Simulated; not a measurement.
# TiB: a strain scan

This session takes TiB and sets out to see how energy and stress answer to the strain pattern (0, 1, 0, 0, 0, 0).

Program: an electronic-structure code. Level of theory: DFT PBE, scalar-relativistic, plane waves, PAW. These are calculated values, not measurements.

1 further run of the same task is left out (set aside as unsound or not needed).

### 1 Starting point

The structure is cubic, space group F-43m (No. 216). Conventional cell: a = 4.202 Å, b = 4.202 Å, c = 4.202 Å, α = 90.00°, β = 90.00°, γ = 90.00°. Around Ti (site symmetry -43m) lie 4 B at 1.82 Å. B (site symmetry -43m) is surrounded by 4 Ti at 1.82 Å.

As a file:

```
Ti B
1.0
     0.00000    2.10100    2.10100
     2.10100    0.00000    2.10100
     2.10100    2.10100    0.00000
Ti B
1 1
Direct
  0.75000 0.75000 0.75000
  0.00000 0.00000 0.00000
```

Source of the structure: the Crystallography Open Database.

### 2 Quick check of gap, pressure and forces

The input, input.yaml:

```yaml
crystal:
  lattice:
    - [0.0, 2.101, 2.101]
    - [2.101, 0.0, 2.101]
    - [2.101, 2.101, 0.0]
  atoms:
    - { symbol: Ti, position: [0.75, 0.75, 0.75] }
    - { symbol: B, position: [0.0, 0.0, 0.0] }
basis:
  ecutwfc: 420
kpoints:
  mp_grid: { grid: [8, 8, 8] }
hamiltonian:
  xc: pbe
scf:
  occupations: { method: gaussian, width: 0.1 }
output:
  forces: true
  stress: true
  eigenvalues: true
```

Command:

```bash
dft run input.yaml --threads 1 --pin off --max-ram 1536MiB --backend cpu --events-out ev --progress --plain --runs-dir out
```

Log, cut to the lines that bear on the results:

```text
[...]
SCF converged after 6 iterations
Free energy (F): -2651.074432 eV
[...]
E sigma→0 (E₀):  -2651.070286 eV
Entropy (-TS):   -0.008291 eV (-4.146 meV/atom)
Fermi energy:    15.235395 eV
[...]
--- Forces (eV/Å), atoms counted from 1 ---
  atom   1  Ti     0.00000000    -0.00000000     0.00000000
  atom   2  B     -0.00000000     0.00000000    -0.00000000
[...]
--- Stress (GPa, compression-positive) ---
      119.947649       0.000000       0.000000
        0.000000     119.947649       0.000000
       -0.000000       0.000000     119.947649
  P = ⅓ Tr σ = 119.9476 GPa (1199.476 kbar)
--- Band table (eV; the first three rows and the last of 29) ---
  k-point 0: bands = ["-39.4595", "-15.5993", "-15.5993", "-15.5993", "6.3850", "13.3782", "13.3782", "13.3782", "18.6161", "18.6161", "27.5689", "28.0877"]
[...]
```

Run time: 1.7 s. Hardware: 1 thread of Arm Neoverse N1, shared host; peak memory 0.33 GiB.

The cell is taken as given, not relaxed at this level.

### 3 Zero of the scan

input.yaml, as its differences from that of step 2:

```diff
@@ -11,3 +11,3 @@
 kpoints:
-  mp_grid: { grid: [8, 8, 8] }
+  mp_grid: { grid: [20, 20, 20] }
 hamiltonian:
@@ -15,3 +15,3 @@
 scf:
-  occupations: { method: gaussian, width: 0.1 }
+  occupations: { method: gaussian, width: 0.02 }
 output:
```

Command:

```bash
dft run input.yaml --threads 1 --pin off --max-ram 1536MiB --backend cpu --events-out ev --progress --plain --runs-dir out
```

Log, cut to the lines that bear on the results:

```text
Warning: RAYON_NUM_THREADS=1 ignored (pool sized by the plan → 1); use --threads N
[...]
Pseudopotentials: kind: paw
Pseudopotential: Ti, paw, valence charge 12, recommended cutoff 420 eV (normal), Ti.paw
Pseudopotential: B, paw, valence charge 3, recommended cutoff 420 eV (normal), B.paw
Functional definition: PBE
[...]
Crystal: 2 atoms, lattice volume = 18.548 Å³
Basis set: ecut = 420 eV, 339 PW (Γ), exchange–correlation on 40×40×40 points (8 copies of the dense FFT grid, shifted against one another)
Bands: 12, of which v1, the nominal top of the filled ones, is band 8 counted from 1 (7 counted from 0)
Symmetry: 24 space group operations
Space group: F-43m (ITA 216), of the structure as read, at distance tolerance 2.6e-5 Å
k-points: 256 of 8000 (time reversal used)
[...]
SCF iter   1: F=—  HF=-2651.081055 eV  |F-HF|=—  |Δ(HF+E_count)|=         —  Δρ=9.23e-3  dr2=1.61e-2  ethr=1.77e-3  ⟨swp⟩=4.9  Hψ=15197  notcnv=0
[...]
SCF iter   6: F=-2651.078227 eV  HF=-2651.078227 eV  |F-HF|=2.27e-11  |Δ(HF+E_count)|=   4.00e-9  Δρ=6.60e-7  dr2=5.26e-11  ethr=1.91e-11  ⟨swp⟩=3.1  Hψ=10667  notcnv=0
[...]
SCF converged after 6 iterations
Free energy (F): -2651.078227 eV
[...]
E sigma→0 (E₀):  -2651.078182 eV
Entropy (-TS):   -0.000089 eV (-0.045 meV/atom)
Fermi energy:    15.279070 eV
[...]
--- Forces (eV/Å), atoms counted from 1 ---
  atom   1  Ti     0.00000000    -0.00000000    -0.00000000
  atom   2  B     -0.00000000     0.00000000     0.00000000
[...]
--- Stress (GPa, compression-positive) ---
      119.898683      -0.000000      -0.000000
       -0.000000     119.898683       0.000000
       -0.000000       0.000000     119.898683
  P = ⅓ Tr σ = 119.8987 GPa (1198.987 kbar)
--- Band table (eV; the first three rows and the last of 256) ---
  k-point 0: bands = ["-39.4795", "-15.6182", "-15.6182", "-15.6182", "6.3714", "13.3578", "13.3578", "13.3578", "18.6020", "18.6020", "27.5583", "28.0642"]
[...]
```

It took 9.9 s on 1 thread of Arm Neoverse N1, shared host; peak memory 0.42 GiB.

Reference values: F = -2651.0782 eV; pressure 119.90 GPa; largest force 0.000 eV/Å; gap on the mesh none (metal).

### 4 Setting up a strain scan

The cell is strained by ε times the Voigt pattern (0, 1, 0, 0, 0, 0) (xx, yy, zz, yz, xz, xy; engineering shear), with fractional coordinates fixed (clamped ions). The stress on the pattern is the sum of the stress components weighted by it, tension positive.

### 5 Point ε = -0.1500

input.yaml, as its differences from that of step 3:

```diff
@@ -2,5 +2,5 @@
   lattice:
-    - [0.0, 2.101, 2.101]
+    - [0.0, 1.78585, 2.101]
     - [2.101, 0.0, 2.101]
-    - [2.101, 2.101, 0.0]
+    - [2.101, 1.78585, 0.0]
   atoms:
```

Command:

```bash
dft run input.yaml --threads 1 --pin off --max-ram 1536MiB --backend cpu --events-out ev --progress --plain --runs-dir out
```

Log, cut to the lines that bear on the results:

```text
Warning: RAYON_NUM_THREADS=1 ignored (pool sized by the plan → 1); use --threads N
[...]
[... 4 set-up lines as earlier in the session ...]
[...]
Crystal: 2 atoms, lattice volume = 15.766 Å³
Basis set: ecut = 420 eV, 305 PW (Γ), exchange–correlation on 40×40×40 points (8 copies of the dense FFT grid, shifted against one another)
Bands: 12, of which v1, the nominal top of the filled ones, is band 8 counted from 1 (7 counted from 0)
Symmetry: 8 space group operations
Space group: I-4m2 (ITA 119), of the structure as read, at distance tolerance 2.5e-5 Å
k-points: 641 of 8000 (time reversal used)
[...]
SCF iter   1: F=—  HF=-2648.662028 eV  |F-HF|=—  |Δ(HF+E_count)|=         —  Δρ=1.60e-2  dr2=3.41e-2  ethr=1.77e-3  ⟨swp⟩=5.1  Hψ=38118  notcnv=0
[...]
SCF iter   6: F=-2648.652927 eV  HF=-2648.652927 eV  |F-HF|=2.59e-11  |Δ(HF+E_count)|=   1.28e-7  Δρ=3.37e-6  dr2=7.26e-10  ethr=6.67e-10  ⟨swp⟩=6.0  Hψ=33478  notcnv=0
[...]
SCF converged after 6 iterations
Free energy (F): -2648.652927 eV
[...]
E sigma→0 (E₀):  -2648.652842 eV
Entropy (-TS):   -0.000168 eV (-0.084 meV/atom)
Fermi energy:    18.609088 eV
[...]
--- Forces (eV/Å), atoms counted from 1 ---
  atom   1  Ti    -0.00000000    -0.00000000    -0.00000000
  atom   2  B     -0.00000000     0.00000000    -0.00000000
[...]
--- Stress (GPa, compression-positive) ---
      225.425064      -0.000000      -0.000000
       -0.000000     159.515978      -0.000000
       -0.000000      -0.000000     225.425064
  P = ⅓ Tr σ = 203.4554 GPa (2034.554 kbar)
--- Band table (eV; the first three rows and the last of 641) ---
  k-point 0: bands = ["-36.1843", "-12.2001", "-12.2001", "-12.0292", "9.2134", "16.0223", "16.0223", "16.5451", "20.8228", "22.7241", "31.3195", "31.3195"]
[...]
```

Wall time 20 s (1 thread of Arm Neoverse N1, shared host); peak memory 0.51 GiB.

### 6 At ε = 0.1125

input.yaml, as its differences from that of step 5:

```diff
@@ -2,5 +2,5 @@
   lattice:
-    - [0.0, 1.78585, 2.101]
+    - [0.0, 2.3373625, 2.101]
     - [2.101, 0.0, 2.101]
-    - [2.101, 1.78585, 0.0]
+    - [2.101, 2.3373625, 0.0]
   atoms:
```

Command:

```bash
dft run input.yaml --threads 1 --pin off --max-ram 1536MiB --backend cpu --events-out ev --progress --plain --runs-dir out
```

Log, cut to the lines that bear on the results:

```text
Warning: RAYON_NUM_THREADS=1 ignored (pool sized by the plan → 1); use --threads N
[...]
[... 4 set-up lines as earlier in the session ...]
[...]
Crystal: 2 atoms, lattice volume = 20.635 Å³
Basis set: ecut = 420 eV, 395 PW (Γ), exchange–correlation on 48×40×48 points (8 copies of the dense FFT grid, shifted against one another)
Bands: 12, of which v1, the nominal top of the filled ones, is band 8 counted from 1 (7 counted from 0)
[... 1 set-up line as earlier in the session ...]
Space group: I-4m2 (ITA 119), of the structure as read, at distance tolerance 2.7e-5 Å
k-points: 641 of 8000 (time reversal used)
[...]
SCF iter   1: F=—  HF=-2652.421594 eV  |F-HF|=—  |Δ(HF+E_count)|=         —  Δρ=9.65e-3  dr2=1.85e-2  ethr=1.77e-3  ⟨swp⟩=4.8  Hψ=37952  notcnv=0
[...]
SCF iter   6: F=-2652.418043 eV  HF=-2652.418043 eV  |F-HF|=4.69e-10  |Δ(HF+E_count)|=   1.74e-9  Δρ=2.57e-6  dr2=7.83e-10  ethr=1.64e-10  ⟨swp⟩=3.3  Hψ=28231  notcnv=0
[...]
SCF converged after 6 iterations
Free energy (F): -2652.418043 eV
[...]
E sigma→0 (E₀):  -2652.417891 eV
Entropy (-TS):   -0.000305 eV (-0.152 meV/atom)
Fermi energy:    13.591753 eV
[...]
--- Forces (eV/Å), atoms counted from 1 ---
  atom   1  Ti     0.00000000     0.00000000     0.00000000
  atom   2  B     -0.00000000     0.00000000    -0.00000000
[...]
--- Stress (GPa, compression-positive) ---
       73.260437       0.000000       0.000000
        0.000000      85.875606       0.000000
        0.000000       0.000000      73.260437
  P = ⅓ Tr σ = 77.4655 GPa (774.655 kbar)
--- Band table (eV; the first three rows and the last of 641) ---
  k-point 0: bands = ["-41.5132", "-17.7698", "-17.6686", "-17.6686", "4.7562", "11.6846", "12.0712", "12.0712", "15.9456", "17.1100", "24.1594", "24.9163"]
[...]
```

It took 25 s on 1 thread of Arm Neoverse N1, shared host; peak memory 0.55 GiB.

### 7 At ε = -0.0750

input.yaml, as its differences from that of step 6:

```diff
@@ -2,5 +2,5 @@
   lattice:
-    - [0.0, 2.3373625, 2.101]
+    - [0.0, 1.943425, 2.101]
     - [2.101, 0.0, 2.101]
-    - [2.101, 2.3373625, 0.0]
+    - [2.101, 1.943425, 0.0]
   atoms:
```

Command:

```bash
dft run input.yaml --threads 1 --pin off --max-ram 1536MiB --backend cpu --events-out ev --progress --plain --runs-dir out
```

Log, cut to the lines that bear on the results:

```text
Warning: RAYON_NUM_THREADS=1 ignored (pool sized by the plan → 1); use --threads N
[...]
[... 4 set-up lines as earlier in the session ...]
[...]
Crystal: 2 atoms, lattice volume = 17.157 Å³
Basis set: ecut = 420 eV, 323 PW (Γ), exchange–correlation on 40×40×40 points (8 copies of the dense FFT grid, shifted against one another)
Bands: 12, of which v1, the nominal top of the filled ones, is band 8 counted from 1 (7 counted from 0)
[... 1 set-up line as earlier in the session ...]
Space group: I-4m2 (ITA 119), of the structure as read, at distance tolerance 2.6e-5 Å
k-points: 641 of 8000 (time reversal used)
[...]
SCF iter   1: F=—  HF=-2649.951123 eV  |F-HF|=—  |Δ(HF+E_count)|=         —  Δρ=1.08e-2  dr2=1.85e-2  ethr=1.77e-3  ⟨swp⟩=5.0  Hψ=38108  notcnv=0
[...]
SCF iter   6: F=-2649.947483 eV  HF=-2649.947483 eV  |F-HF|=4.35e-10  |Δ(HF+E_count)|=  8.11e-10  Δρ=3.09e-6  dr2=7.76e-10  ethr=9.04e-11  ⟨swp⟩=3.3  Hψ=28082  notcnv=0
[...]
SCF converged after 6 iterations
Free energy (F): -2649.947483 eV
[...]
E sigma→0 (E₀):  -2649.947394 eV
Entropy (-TS):   -0.000178 eV (-0.089 meV/atom)
Fermi energy:    16.769684 eV
[...]
--- Forces (eV/Å), atoms counted from 1 ---
  atom   1  Ti    -0.00000000    -0.00000000     0.00000000
  atom   2  B     -0.00000000     0.00000000     0.00000000
[...]
--- Stress (GPa, compression-positive) ---
      165.203657      -0.000000      -0.000000
       -0.000000     139.905855      -0.000000
       -0.000000      -0.000000     165.203657
  P = ⅓ Tr σ = 156.7711 GPa (1567.711 kbar)
--- Band table (eV; the first three rows and the last of 641) ---
  k-point 0: bands = ["-37.9259", "-14.0221", "-14.0221", "-13.9440", "7.6739", "14.5156", "14.5156", "14.7808", "19.6759", "20.6028", "29.6830", "29.6830"]
[...]
```

Wall time 21 s (1 thread of Arm Neoverse N1, shared host); peak memory 0.53 GiB.

### 8 ε = 0.0375

input.yaml, as its differences from that of step 7:

```diff
@@ -2,5 +2,5 @@
   lattice:
-    - [0.0, 1.943425, 2.101]
+    - [0.0, 2.1797875, 2.101]
     - [2.101, 0.0, 2.101]
-    - [2.101, 1.943425, 0.0]
+    - [2.101, 2.1797875, 0.0]
   atoms:
```

Command:

```bash
dft run input.yaml --threads 1 --pin off --max-ram 1536MiB --backend cpu --events-out ev --progress --plain --runs-dir out
```

Log, cut to the lines that bear on the results:

```text
Warning: RAYON_NUM_THREADS=1 ignored (pool sized by the plan → 1); use --threads N
[...]
[... 4 set-up lines as earlier in the session ...]
[...]
Crystal: 2 atoms, lattice volume = 19.244 Å³
Basis set: ecut = 420 eV, 363 PW (Γ), exchange–correlation on 48×40×48 points (8 copies of the dense FFT grid, shifted against one another)
Bands: 12, of which v1, the nominal top of the filled ones, is band 8 counted from 1 (7 counted from 0)
[... 2 set-up lines as earlier in the session ...]
k-points: 641 of 8000 (time reversal used)
[...]
SCF iter   1: F=—  HF=-2651.577780 eV  |F-HF|=—  |Δ(HF+E_count)|=         —  Δρ=9.28e-3  dr2=1.71e-2  ethr=1.77e-3  ⟨swp⟩=5.0  Hψ=38137  notcnv=0
[...]
SCF iter   6: F=-2651.574704 eV  HF=-2651.574704 eV  |F-HF|=3.21e-10  |Δ(HF+E_count)|=  7.69e-10  Δρ=2.22e-6  dr2=4.93e-10  ethr=1.33e-10  ⟨swp⟩=3.4  Hψ=29801  notcnv=0
[...]
SCF converged after 6 iterations
Free energy (F): -2651.574704 eV
[...]
E sigma→0 (E₀):  -2651.574604 eV
Entropy (-TS):   -0.000202 eV (-0.101 meV/atom)
Fermi energy:    14.661447 eV
[...]
--- Forces (eV/Å), atoms counted from 1 ---
  atom   1  Ti    -0.00000000    -0.00000000     0.00000000
  atom   2  B      0.00000000     0.00000000    -0.00000000
[...]
--- Stress (GPa, compression-positive) ---
      101.947527      -0.000000      -0.000000
       -0.000000     108.802653      -0.000000
       -0.000000       0.000000     101.947527
  P = ⅓ Tr σ = 104.2326 GPa (1042.326 kbar)
--- Band table (eV; the first three rows and the last of 641) ---
  k-point 0: bands = ["-40.1908", "-16.3753", "-16.3407", "-16.3407", "5.7951", "12.7497", "12.8820", "12.8820", "17.6695", "18.0913", "26.5931", "26.7076"]
[...]
```

Run time: 25 s. Hardware: 1 thread of Arm Neoverse N1, shared host; peak memory 0.54 GiB.

### 9 Point ε = 0.1500

input.yaml, as its differences from that of step 8:

```diff
@@ -2,5 +2,5 @@
   lattice:
-    - [0.0, 2.1797875, 2.101]
+    - [0.0, 2.41615, 2.101]
     - [2.101, 0.0, 2.101]
-    - [2.101, 2.1797875, 0.0]
+    - [2.101, 2.41615, 0.0]
   atoms:
```

Command:

```bash
dft run input.yaml --threads 1 --pin off --max-ram 1536MiB --backend cpu --events-out ev --progress --plain --runs-dir out
```

Log, cut to the lines that bear on the results:

```text
[...]
SCF converged after 6 iterations
Free energy (F): -2652.766791 eV
[...]
E sigma→0 (E₀):  -2652.766654 eV
Entropy (-TS):   -0.000274 eV (-0.137 meV/atom)
Fermi energy:    13.127183 eV
[...]
--- Forces (eV/Å), atoms counted from 1 ---
  atom   1  Ti    -0.00000000    -0.00000000     0.00000000
  atom   2  B      0.00000000     0.00000000    -0.00000000
[...]
--- Stress (GPa, compression-positive) ---
       61.791312      -0.000000      -0.000000
       -0.000000      74.491395       0.000000
       -0.000000       0.000000      61.791312
  P = ⅓ Tr σ = 66.0247 GPa (660.247 kbar)
--- Band table (eV; the first three rows and the last of 641) ---
  k-point 0: bands = ["-42.1170", "-18.4018", "-18.2697", "-18.2697", "4.2923", "11.2242", "11.7320", "11.7320", "15.1638", "16.6473", "22.9761", "24.1877"]
[...]
```

Wall time 28 s (1 thread of Arm Neoverse N1, shared host); peak memory 0.56 GiB.

### 10 Results of the scan

The scan, with free energies counted from the undisturbed cell:

| ε | ΔE (meV/atom) | stress on the pattern (GPa) | pressure (GPa) |
| --- | --- | --- | --- |
| -0.1500 | 1212.7 | -159.52 | 203.5 |
| -0.0750 | 565.4 | -139.91 | 156.8 |
| 0.0000 | 0.0 | -119.90 | 119.9 |
| 0.0375 | -248.2 | -108.80 | 104.2 |
| 0.1125 | -669.9 | -85.88 | 77.5 |
| 0.1500 | -844.3 | -74.49 | 66.0 |

### 11 What came out

```
                                                              quantity    value
slope of the stress at ε = 0, from the points at -0.0750, 0 and 0.0375  286 GPa
```

In words: Cutoff, mesh or smearing here differ from converged choices, so read the numbers with care. The slope of the stress at zero strain, 286 GPa, estimates C22 with clamped ions in this Cartesian frame; letting the atoms relax could not make it stiffer. The step is wide, so higher orders mix in. The reference stands under 119.9 GPa, so this is no zero-stress constant. The energy drops below the reference, by 844.3 meV/atom at ε = 0.1500; the cell was taken as given and not relaxed at this level. 
